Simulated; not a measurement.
# CdHg2Te3: further runs on a relaxed guess

This session takes a relaxed cell of CdHg2Te3 and sets out to see whether it has a gap, which orbitals make up the states near it and how charge is shared and see how the gap depends on the functional.

Computed with an electronic-structure code (DFT PBE, scalar-relativistic, plane waves, PAW, unless a step names another level, unless a step's input says otherwise).

1 further run of the same task is left out (set aside as unsound or not needed).

## 1. The system as given

Symmetry: P6_3mc, No. 186, hexagonal system. Conventional cell: a = 4.691 Å, b = 4.691 Å, c = 23.080 Å, α = 90.00°, β = 90.00°, γ = 120.00°. Cd (site symmetry 3m) is surrounded by 4 Te at 2.87 to 2.88 Å. Around Hg (site symmetry 3m) lie 4 Te at 2.88 to 2.89 Å. Around Te (site symmetry 3m) lie 3 Hg at 2.88 Å and 1 Cd at 2.88 Å. Te (site symmetry 3m) has 3 Cd at 2.87 Å and 1 Hg at 2.89 Å as nearest neighbours. Te (site symmetry 3m) has 4 Hg at 2.88 to 2.89 Å as nearest neighbours.

As a file:

```cif
data_structure
_symmetry_space_group_name_H-M 'P6_3mc'
_symmetry_Int_Tables_number 186
_cell_length_a 4.6912
_cell_length_b 4.6912
_cell_length_c 23.0800
_cell_angle_alpha 90.000
_cell_angle_beta 90.000
_cell_angle_gamma 120.000
_cell_volume 439.88
loop_
_atom_site_label
_atom_site_type_symbol
_atom_site_symmetry_multiplicity
_atom_site_Wyckoff_symbol
_atom_site_fract_x
_atom_site_fract_y
_atom_site_fract_z
_atom_site_occupancy
Cd1 Cd 2 b 0.33333 0.66667 0.99983 1
Hg1 Hg 2 b 0.33333 0.66667 0.33358 1
Hg2 Hg 2 b 0.33333 0.66667 0.66656 1
Te1 Te 2 b 0.33333 0.66667 0.12462 1
Te2 Te 2 b 0.33333 0.66667 0.45882 1
Te3 Te 2 b 0.33333 0.66667 0.79160 1
```

The cell was relaxed beforehand at this level, from a generated guess; it needn't be the stable form of this composition. At a tolerance of 0.05 Å it has space group P6_3mc (No. 186); it has 36.66 Å³/atom, an uncorrected energy of -0.26 eV/atom over the elements.

## 2. Static run: bands, density of states and charges

input.yaml

```yaml
crystal:
  lattice:
    - [4.6912175866, 0.0, 0.0]
    - [-2.3456087933, 4.0627136047, 0.0]
    - [0.0, 0.0, 23.0799959421]
  atoms:
    - { symbol: Cd, position: [0.3333333333, 0.6666666667, 0.9998314498] }
    - { symbol: Cd, position: [0.6666666667, 0.3333333333, 0.4998314498] }
    - { symbol: Hg, position: [0.3333333333, 0.6666666667, 0.3335803361] }
    - { symbol: Hg, position: [0.3333333333, 0.6666666667, 0.6665587403] }
    - { symbol: Hg, position: [0.6666666667, 0.3333333333, 0.1665587403] }
    - { symbol: Hg, position: [0.6666666667, 0.3333333333, 0.8335803361] }
    - { symbol: Te, position: [0.3333333333, 0.6666666667, 0.1246154253] }
    - { symbol: Te, position: [0.3333333333, 0.6666666667, 0.4588154741] }
    - { symbol: Te, position: [0.3333333333, 0.6666666667, 0.7915985644] }
    - { symbol: Te, position: [0.6666666667, 0.3333333333, 0.2915985644] }
    - { symbol: Te, position: [0.6666666667, 0.3333333333, 0.6246154253] }
    - { symbol: Te, position: [0.6666666667, 0.3333333333, 0.9588154741] }
basis:
  ecutwfc: 420
kpoints:
  mp_grid: { grid: [12, 12, 2] }
  band_path:
    path:
      - [[0.0, 0.0, 0.0], [0.5, 0.0, 0.0], [0.33333333, 0.33333333, 0.0], [0.0, 0.0, 0.0], [0.0, 0.0, 0.5], [0.5, 0.0, 0.5], [0.33333333, 0.33333333, 0.5], [0.0, 0.0, 0.5]]
      - [[0.5, 0.0, 0.5], [0.5, 0.0, 0.0]]
      - [[0.33333333, 0.33333333, 0.5], [0.33333333, 0.33333333, 0.0]]
    npoints: 10
hamiltonian:
  xc: pbe
scf:
  occupations: { method: gaussian, width: 0.1 }
  n_extra_bands: 30
output:
  forces: true
  stress: true
  eigenvalues: true
  populations: true
  dos: { projected: true, de: 0.02, nscf_kmesh: { grid: [15, 15, 3] } }
  bader: false
  write_density: true
  write_potential: true
  elf: true
  volumetric_format: npy
```

The run is started by

```console
$ dft run input.yaml --threads 1 --pin off --max-ram 2560MiB --backend cpu --events-out ev --progress --plain --runs-dir out
```

Standard output:

```text
Warning: RAYON_NUM_THREADS=1 ignored (pool sized by the plan → 1); use --threads N
scf.n_extra_bands = 30 over 108 filled bands (N_el = 216.0): the run solves 138 bands
Engine: dft, x86_64-unknown-linux-gnu
Pseudopotentials: kind: paw
Pseudopotential: Cd, paw, valence charge 20, recommended cutoff 420 eV (normal), Cd.paw
Pseudopotential: Hg, paw, valence charge 20, recommended cutoff 420 eV (normal), Hg.paw
Pseudopotential: Te, paw, valence charge 16, recommended cutoff 420 eV (normal), Te.paw
Functional definition: PBE
  parameter kappa = 0.804
  parameter beta = 0.06672455060314922
  exchange = pbe_x(kappa = kappa, mu = beta*pi^2/3)
  correlation = pbe_c(beta = beta)
Crystal: 12 atoms, lattice volume = 439.883 Å³
Basis set: ecut = 420 eV, 8627 PW (Γ), exchange–correlation on 64×64×320 points (8 copies of the dense FFT grid, shifted against one another)
Bands: 138, of which v1, the nominal top of the filled ones, is band 108 counted from 1 (107 counted from 0)
Symmetry: 12 space group operations
Space group: P63mc (ITA 186), of the structure as read, at distance tolerance 7.6e-5 Å
k-points: 38 of 288
Non-local potential: Cd, projectors of the file, l = 0: 3, l = 1: 2, l = 2: 2, l = 3: 1
Non-local potential: Hg, projectors of the file, l = 0: 3, l = 1: 2, l = 2: 2, l = 3: 1
Non-local potential: Te, projectors of the file, l = 0: 2, l = 1: 2, l = 2: 2, l = 3: 2
PAW form: soft (Blöchl's): semilocal exchange-correlation on the pseudo side does not see the compensation charge
PAW one-centre angular grid: Cd, 590 points (default); XC on 64 Gauss nodes
PAW one-centre angular grid: Hg, 590 points (default); XC on 64 Gauss nodes
PAW one-centre angular grid: Te, 590 points (default); XC on 64 Gauss nodes
Initial density: superposition of atomic densities (neutral atoms: chi_scale 0, normalization atom), corrected by the library's trained network
Initial wavefunctions: pseudopotential atomic-orbital guess
Functional: x = pbe(κ = 0.804, μ = 0.2195149727645171), c = pbe(β = 0.06672455060314922)
SCF iter   1: F=—  HF=-113645.570504 eV  |F-HF|=—  |Δ(HF+E_count)|=         —  Δρ=1.12e-3  dr2=1.33e-2  ethr=1.77e-3  ⟨swp⟩=6.5  Hψ=20475  notcnv=0  defer=383
preconditioner: auto → LDOS  [insulator: Δε(μ)=0.483 eV  Ē_g=11.213 eV  σ=0.100 eV  W_gap=0.80  n_scr=94 (ndim 8)  ℏωp=18.4 eV  f_vac=0.206  D(μ)=0.19/eV (n_scr^D=2)  ε∞_Penn≈3.7  β→1.0]
SCF iter   2: F=—  HF=-113645.578239 eV  |F-HF|=—  |Δ(HF+E_count)|=   7.74e-3  Δρ=1.33e-3  dr2=2.50e-2  ethr=6.14e-6  ⟨swp⟩=3.1  Hψ=10859  notcnv=0  defer=503
SCF iter   3: F=—  HF=-113645.573577 eV  |F-HF|=—  |Δ(HF+E_count)|=   4.66e-3  Δρ=5.72e-4  dr2=1.20e-2  ethr=6.14e-6  ⟨swp⟩=2.9  Hψ=6956  notcnv=0  defer=503
SCF iter   4: F=—  HF=-113645.571540 eV  |F-HF|=—  |Δ(HF+E_count)|=   2.04e-3  Δρ=2.37e-4  dr2=3.59e-4  ethr=5.54e-6  ⟨swp⟩=2.0  Hψ=5198  notcnv=0  defer=503
SCF iter   5: F=—  HF=-113645.571445 eV  |F-HF|=—  |Δ(HF+E_count)|=   9.46e-5  Δρ=6.47e-5  dr2=2.33e-5  ethr=1.66e-7  ⟨swp⟩=2.0  Hψ=6225  notcnv=0  defer=503
SCF iter   6: F=—  HF=-113645.571698 eV  |F-HF|=—  |Δ(HF+E_count)|=   2.53e-4  Δρ=4.55e-5  dr2=4.23e-5  ethr=1.08e-8  ⟨swp⟩=2.0  Hψ=8342  notcnv=0  defer=491
SCF iter   7: F=—  HF=-113645.571691 eV  |F-HF|=—  |Δ(HF+E_count)|=   7.06e-6  Δρ=2.55e-5  dr2=6.22e-6  ethr=1.08e-8  ⟨swp⟩=2.0  Hψ=7552  notcnv=0  defer=491
SCF iter   8: F=—  HF=-113645.571690 eV  |F-HF|=—  |Δ(HF+E_count)|=   1.55e-6  Δρ=7.88e-6  dr2=3.45e-7  ethr=2.88e-9  ⟨swp⟩=2.0  Hψ=6184  notcnv=0  defer=489
SCF iter   9: F=-113645.571690 eV  HF=-113645.571690 eV  |F-HF|=1.87e-8  |Δ(HF+E_count)|=   8.79e-8  Δρ=2.10e-6  dr2=2.52e-8  ethr=4.63e-11  ⟨swp⟩=17.3  Hψ=43279  notcnv=0
SCF 1 converged in 9 iterations: F = -113645.571690 eV  dr2 = 2.52e-8
NSCF: frozen V_eff on 93 k-points
NSCF: frozen V_eff on 54 k-points
SCF converged after 9 iterations
Free energy (F): -113645.571690 eV
Harris-Foulkes:  -113645.571690 eV  (|F-HF|=1.87e-8)
Internal energy: -113645.570757 eV  (E = F + TS)
E sigma→0 (E₀):  -113645.571223 eV
Entropy (-TS):   -0.000933 eV (-0.078 meV/atom)
Fermi energy:    7.223047 eV
--- Per-component energies (eV) ---
  E_band       = -4861.513475
  E_kinetic    = 4500.087343
  E_local      = -31149.244580  (includes V_loc(G=0)·N_el)
  E_nonlocal   = -1503.994211
  E_hartree    = 15264.223787
  E_xc         = -1976.223379
  E_vxc        = -2110.851960  (∫ρ·V_xc dr)
  E_paw        = -75919.148545  (= ΣΔE_a)
  E_vpaw       = -5125.962292  (= ΣTr[D̂ρ^β])
  E_aug_tail   = 0.002601  (compensation charges beyond the density's cutoff)
  E_ewald      = -22861.273773
  E_smearing   = -0.000933  (= −TS)
  E_closure    = 0.000000  (closes the sum)
  Σ components = -113645.571690   (vs F -113645.571690, Δ=0.00e0)
--- Forces (eV/Å), atoms counted from 1 ---
  atom   1  Cd    -0.00000000    -0.00000000    -0.00121527
  atom   2  Cd    -0.00000000     0.00000000    -0.00121527
  atom   3  Hg    -0.00000000    -0.00000000     0.00111391
  atom   4  Hg     0.00000000    -0.00000000     0.00033643
  atom   5  Hg     0.00000000     0.00000000     0.00033643
  atom   6  Hg    -0.00000000     0.00000000     0.00111391
  atom   7  Te    -0.00000000    -0.00000000     0.00051040
  atom   8  Te     0.00000000    -0.00000000    -0.00120785
  atom   9  Te     0.00000000    -0.00000000     0.00048571
  atom  10  Te     0.00000000     0.00000000     0.00048571
  atom  11  Te     0.00000000     0.00000000     0.00051040
  atom  12  Te     0.00000000     0.00000000    -0.00120785
  max |Σ_I F_I| component: 4.67e-5 eV/Å
--- Stress (GPa, compression-positive) ---
       -0.004410      -0.000000       0.000000
        0.000000      -0.004410       0.000000
        0.000000      -0.000000      -0.005723
  P = ⅓ Tr σ = -0.0048 GPa (-0.048 kbar)
--- Band table (eV; the first three rows and the last of 38) ---
  k-point 0: bands = ["-107.3253", "-107.3253", "-107.3171", "-107.3171", "-95.0809", "-95.0809", "-56.1442", "-56.1442", "-56.1420", "-56.1420", "-56.1420", "-56.1420", "-55.7829", "-55.7829", "-55.7829", "-55.7829", "-55.7819", "-55.7819", "-55.7757", "-55.7757", "-55.7757", "-55.7757", "-55.7711", "-55.7711", "-29.2404", "-29.2404", "-29.2399", "-29.2399", "-29.2399", "-29.2399", "-29.2351", "-29.2351", "-29.2351", "-29.2351", "-29.1898", "-29.1898", "-29.1898", "-29.1898", "-29.1687", "-29.1687", "-29.1687", "-29.1687", "-29.1664", "-29.1664", "-29.0575", "-29.0575", "-29.0481", "-29.0481", "-29.0481", "-29.0481", "-29.0304", "-29.0304", "-29.0304", "-29.0304", "-4.1087", "-4.0536", "-3.9317", "-3.8138", "-3.7031", "-3.6416", "-1.1506", "-1.1506", "-1.1505", "-1.1505", "-0.9961", "-0.9953", "-0.9686", "-0.9686", "-0.9686", "-0.9686", "0.3867", "0.3867", "0.3868", "0.3868", "0.4210", "0.4264", "0.4264", "0.4266", "0.4266", "0.4771", "0.7025", "0.7701", "0.7701", "0.7704", "0.7704", "0.7969", "0.7969", "0.7972", "0.7972", "0.8653", "2.4615", "3.1120", "3.5683", "4.7860", "5.3141", "6.3183", "6.3183", "6.4175", "6.4175", "6.6096", "6.6096", "6.6743", "6.8450", "6.8450", "7.0204", "7.0204", "7.0868", "7.1623", "7.1623", "7.8944", "8.0189", "8.0605", "8.5277", "8.6604", "11.4821", "11.5573", "11.5622", "11.5622", "11.7353", "11.7353", "11.7527", "11.8293", "11.8293", "12.2812", "12.2812", "12.3707", "12.3707", "12.7017", "12.7017", "12.8617", "13.0054", "13.8721", "14.2185", "14.3890", "14.5821", "15.0532", "15.0532", "15.3200"]
  k-point 1: bands = ["-107.3253", "-107.3253", "-107.3171", "-107.3171", "-95.0809", "-95.0809", "-56.1442", "-56.1442", "-56.1420", "-56.1420", "-56.1420", "-56.1420", "-55.7829", "-55.7829", "-55.7829", "-55.7829", "-55.7819", "-55.7819", "-55.7757", "-55.7757", "-55.7757", "-55.7757", "-55.7711", "-55.7711", "-29.2404", "-29.2404", "-29.2399", "-29.2399", "-29.2399", "-29.2399", "-29.2351", "-29.2351", "-29.2351", "-29.2351", "-29.1898", "-29.1898", "-29.1898", "-29.1898", "-29.1687", "-29.1687", "-29.1687", "-29.1687", "-29.1664", "-29.1664", "-29.0575", "-29.0575", "-29.0481", "-29.0481", "-29.0481", "-29.0481", "-29.0304", "-29.0304", "-29.0304", "-29.0304", "-4.0868", "-4.0868", "-3.8740", "-3.8740", "-3.6655", "-3.6655", "-1.1505", "-1.1505", "-1.1505", "-1.1505", "-0.9957", "-0.9957", "-0.9686", "-0.9686", "-0.9686", "-0.9686", "0.3868", "0.3868", "0.3868", "0.3868", "0.4265", "0.4265", "0.4265", "0.4265", "0.4436", "0.4436", "0.7702", "0.7702", "0.7702", "0.7702", "0.7858", "0.7858", "0.7970", "0.7970", "0.7970", "0.7970", "2.6989", "2.6989", "4.1498", "4.1498", "5.9849", "5.9849", "6.3565", "6.3565", "6.3565", "6.3565", "6.7212", "6.7212", "6.7212", "6.7212", "7.1088", "7.1088", "7.1088", "7.1088", "7.6509", "7.6509", "7.9964", "7.9964", "8.5974", "8.5974", "11.5687", "11.5687", "11.6162", "11.6162", "11.6162", "11.6162", "12.0323", "12.0323", "12.0323", "12.0323", "12.0416", "12.0416", "12.5911", "12.5911", "12.5911", "12.5911", "13.8104", "13.8104", "14.1025", "14.1025", "14.8921", "14.8921", "15.2122", "15.2122"]
  k-point 2: bands = ["-107.3253", "-107.3253", "-107.3171", "-107.3171", "-95.0809", "-95.0809", "-56.1442", "-56.1442", "-56.1420", "-56.1420", "-56.1420", "-56.1420", "-55.7829", "-55.7829", "-55.7829", "-55.7829", "-55.7819", "-55.7819", "-55.7757", "-55.7757", "-55.7757", "-55.7757", "-55.7711", "-55.7711", "-29.2404", "-29.2404", "-29.2399", "-29.2399", "-29.2399", "-29.2399", "-29.2351", "-29.2351", "-29.2351", "-29.2351", "-29.1899", "-29.1899", "-29.1898", "-29.1898", "-29.1687", "-29.1687", "-29.1687", "-29.1687", "-29.1664", "-29.1664", "-29.0574", "-29.0574", "-29.0481", "-29.0481", "-29.0481", "-29.0481", "-29.0304", "-29.0304", "-29.0304", "-29.0304", "-4.0837", "-4.0299", "-3.9110", "-3.7959", "-3.6899", "-3.6301", "-1.1456", "-1.1456", "-1.1412", "-1.1412", "-0.9932", "-0.9927", "-0.9684", "-0.9684", "-0.9645", "-0.9645", "0.3945", "0.3948", "0.3956", "0.3959", "0.4270", "0.4336", "0.4368", "0.4372", "0.4386", "0.4871", "0.7002", "0.7642", "0.7698", "0.7702", "0.7713", "0.7866", "0.7975", "0.7979", "0.8029", "0.8820", "2.4832", "3.1031", "3.5606", "4.6804", "5.1846", "5.9417", "6.0877", "6.1155", "6.2329", "6.2466", "6.3406", "6.5236", "6.6313", "6.7539", "6.7783", "6.9500", "7.0213", "7.1039", "7.6782", "8.2635", "8.3449", "8.3892", "8.8515", "8.9284", "11.2342", "11.2983", "11.3603", "11.6584", "11.8477", "11.8557", "11.8717", "11.9471", "11.9487", "12.0467", "12.1178", "12.4338", "12.5247", "12.5933", "12.8684", "13.0239", "13.1405", "14.0662", "14.3037", "14.5413", "14.6704", "14.7480", "14.9452", "15.4343"]
  k-point 37: bands = ["-107.3253", "-107.3253", "-107.3171", "-107.3171", "-95.0809", "-95.0809", "-56.1442", "-56.1442", "-56.1420", "-56.1420", "-56.1420", "-56.1420", "-55.7829", "-55.7829", "-55.7829", "-55.7829", "-55.7819", "-55.7819", "-55.7758", "-55.7758", "-55.7758", "-55.7758", "-55.7711", "-55.7711", "-29.2402", "-29.2402", "-29.2400", "-29.2400", "-29.2399", "-29.2399", "-29.2350", "-29.2350", "-29.2350", "-29.2350", "-29.1898", "-29.1898", "-29.1898", "-29.1898", "-29.1689", "-29.1689", "-29.1687", "-29.1687", "-29.1662", "-29.1662", "-29.0572", "-29.0572", "-29.0482", "-29.0482", "-29.0481", "-29.0481", "-29.0302", "-29.0302", "-29.0302", "-29.0302", "-3.5761", "-3.5761", "-3.5485", "-3.5485", "-3.5234", "-3.5234", "-1.0867", "-1.0867", "-1.0024", "-1.0024", "-0.9896", "-0.9896", "-0.9749", "-0.9749", "-0.6792", "-0.6792", "0.4849", "0.4849", "0.5392", "0.5392", "0.5875", "0.5875", "0.7097", "0.7097", "0.7204", "0.7204", "0.7474", "0.7474", "0.7577", "0.7577", "0.7736", "0.7736", "1.0949", "1.0949", "1.1637", "1.1637", "2.2764", "2.2764", "2.3890", "2.3890", "3.1232", "3.1232", "4.3236", "4.3236", "4.8021", "4.8021", "5.3824", "5.3824", "5.4221", "5.4221", "5.4560", "5.4560", "5.9696", "5.9696", "9.3040", "9.3040", "9.8754", "9.8754", "10.4452", "10.4452", "10.8433", "10.8433", "12.1857", "12.1857", "12.3048", "12.3048", "12.6547", "12.6547", "12.7631", "12.7631", "13.4927", "13.4927", "13.9205", "13.9205", "14.0544", "14.0544", "14.2204", "14.2204", "14.6933", "14.6933", "15.0931", "15.0931", "15.2844", "15.2844"]
--- Löwdin populations: 12 sites ---
  site symbol       q [e]
     0     Cd     18.8818
     1     Cd     18.8818
     2     Hg     19.0606
     3     Hg     19.0601
     4     Hg     19.0601
     5     Hg     19.0606
     6     Te     16.7617
     7     Te     16.8633
     8     Te     16.7143
     9     Te     16.7143
    10     Te     16.7617
    11     Te     16.8633
  spilling = 0.006095 (of n_electrons = 216.000000)
```

Run time: 10 min. Hardware: 1 thread of Intel Xeon 6975P-C (Granite Rapids), shared host; peak memory 2.5 GiB.

Site by site:

| atom | Löwdin electrons |
| --- | --- |
| Cd1 | 18.88 |
| Cd2 | 18.88 |
| Hg3 | 19.06 |
| Hg4 | 19.06 |
| Hg5 | 19.06 |
| Hg6 | 19.06 |
| Te7 | 16.76 |
| Te8 | 16.86 |
| Te9 | 16.71 |
| Te10 | 16.71 |
| Te11 | 16.76 |
| Te12 | 16.86 |

The Löwdin counts miss 1.32 of the 216 electrons, which the atomic orbitals do not span, so they are no charges.

bands.tsv at the labelled points (eV, zero at the Fermi level; the bands nearest the Fermi level):

```
point  band 105  band 106  band 107  band 108  band 109  band 110  band 111  band 112
    Γ     -0.20     -0.20     -0.14     -0.06     -0.06      0.67      0.80      0.84
    M     -1.23     -1.18     -1.12     -0.87      1.23      1.55      1.66      1.74
    K     -1.48     -1.48     -1.40     -1.40      2.19      2.19      2.50      2.50
    Γ     -0.20     -0.20     -0.14     -0.06     -0.06      0.67      0.80      0.84
    A     -0.11     -0.11     -0.11     -0.11      0.43      0.43      0.77      0.77
    L     -1.31     -1.31     -0.95     -0.95      1.43      1.43      1.67      1.67
    H     -1.77     -1.77     -1.25     -1.25      2.08      2.08      2.65      2.65
    A     -0.11     -0.11     -0.11     -0.11      0.43      0.43      0.77      0.77
    L     -1.31     -1.31     -0.95     -0.95      1.43      1.43      1.67      1.67
    M     -1.23     -1.18     -1.12     -0.87      1.23      1.55      1.66      1.74
    H     -1.77     -1.77     -1.25     -1.25      2.08      2.08      2.65      2.65
    K     -1.48     -1.48     -1.40     -1.40      2.19      2.19      2.50      2.50
```

States per cell in windows of 1 eV, from dos.tsv and pdos.tsv (zero at the Fermi level):

```
from  to  total  Hg 6s  Hg 5d  Te 5p
  -8  -7   1.06   0.01   0.03   0.01
  -7  -6  40.00   0.32  37.53   1.55
  -6  -5   0.68   0.33   0.02   0.30
  -5  -4   7.02   2.32   0.41   3.23
  -4  -3   3.12   0.47   0.20   1.51
  -3  -2   6.57   0.21   0.22   5.55
  -2  -1  13.89   0.13   0.56  12.30
  -1   0   4.72   0.01   0.26   4.21
   0   1   0.30   0.10   0.01   0.15
   1   2   5.92   2.06   0.04   2.56
   2   3   5.27   0.87   0.01   2.06
   3   4   4.33   0.10   0.01   0.41
   4   5  10.49   0.14   0.02   0.55
   5   6   9.42   0.06   0.01   0.32
```

A further 139 or so states lie below the table's range.

Density in a lattice plane of the grid's cell (edges 4.69 and 23.08 Å, at 0.333 of the third edge), which holds Cd and Hg and Te.

Values in e/Å³, 12 rows by 6 columns:
```
 0.05  0.02  0.06  0.31  0.72  0.31
 0.14  0.10  0.14  2.54 16.88  2.52
 0.05  0.08  0.05  0.03  0.03  0.03
 0.14  0.17  0.14  0.31  0.63  0.31
 0.06  0.02  0.06  0.33  0.75  0.33
 0.12  0.10  0.12  2.07 26.53  2.06
 0.05  0.08  0.05  0.03  0.02  0.03
 0.14  0.17  0.14  0.32  0.68  0.32
 0.05  0.02  0.05  0.31  0.69  0.31
 0.14  0.10  0.14  2.54 16.88  2.52
 0.06  0.09  0.06  0.03  0.03  0.03
 0.12  0.12  0.12  0.33  0.63  0.33
```
Columns run along the first of these edges and rows up along the second, over one cell in 6 and 12 even steps from the bottom left corner. Atoms in the plane (fractional): Cd at (0.67, 0.50), Hg at (0.67, 0.17), Hg at (0.67, 0.83), Te at (0.67, 0.29), Te at (0.67, 0.62), Te at (0.67, 0.96).

ELF in the same plane.

Values, 12 rows by 6 columns:
```
0.29 0.02 0.29 0.62 0.53 0.62
0.25 0.43 0.25 0.45 0.76 0.45
0.27 0.45 0.27 0.06 0.07 0.06
0.24 0.28 0.24 0.63 0.53 0.63
0.29 0.02 0.29 0.65 0.56 0.65
0.27 0.52 0.27 0.39 0.92 0.39
0.29 0.45 0.29 0.06 0.05 0.06
0.25 0.28 0.25 0.62 0.51 0.62
0.27 0.02 0.27 0.63 0.54 0.63
0.24 0.43 0.24 0.45 0.76 0.45
0.29 0.49 0.29 0.06 0.07 0.06
0.27 0.17 0.27 0.65 0.50 0.65
```
Columns run along the first of these edges and rows up along the second, over one cell in 6 and 12 even steps from the bottom left corner. Atoms in the plane (fractional): Cd at (0.67, 0.50), Hg at (0.67, 0.17), Hg at (0.67, 0.83), Te at (0.67, 0.29), Te at (0.67, 0.62), Te at (0.67, 0.96).

Both are smooth fields of the valence electrons: close to the nuclei they are not physical.

Outside the cores ELF peaks at 0.69 beside Te, off the lines to its neighbours, 1.3 Å from Te; 0.68 on the Te–Cd line, 1.3 Å from Te; 0.61 on the Te–Hg line, 1.2 Å from Te.

(Continued in part 2 of 2.)
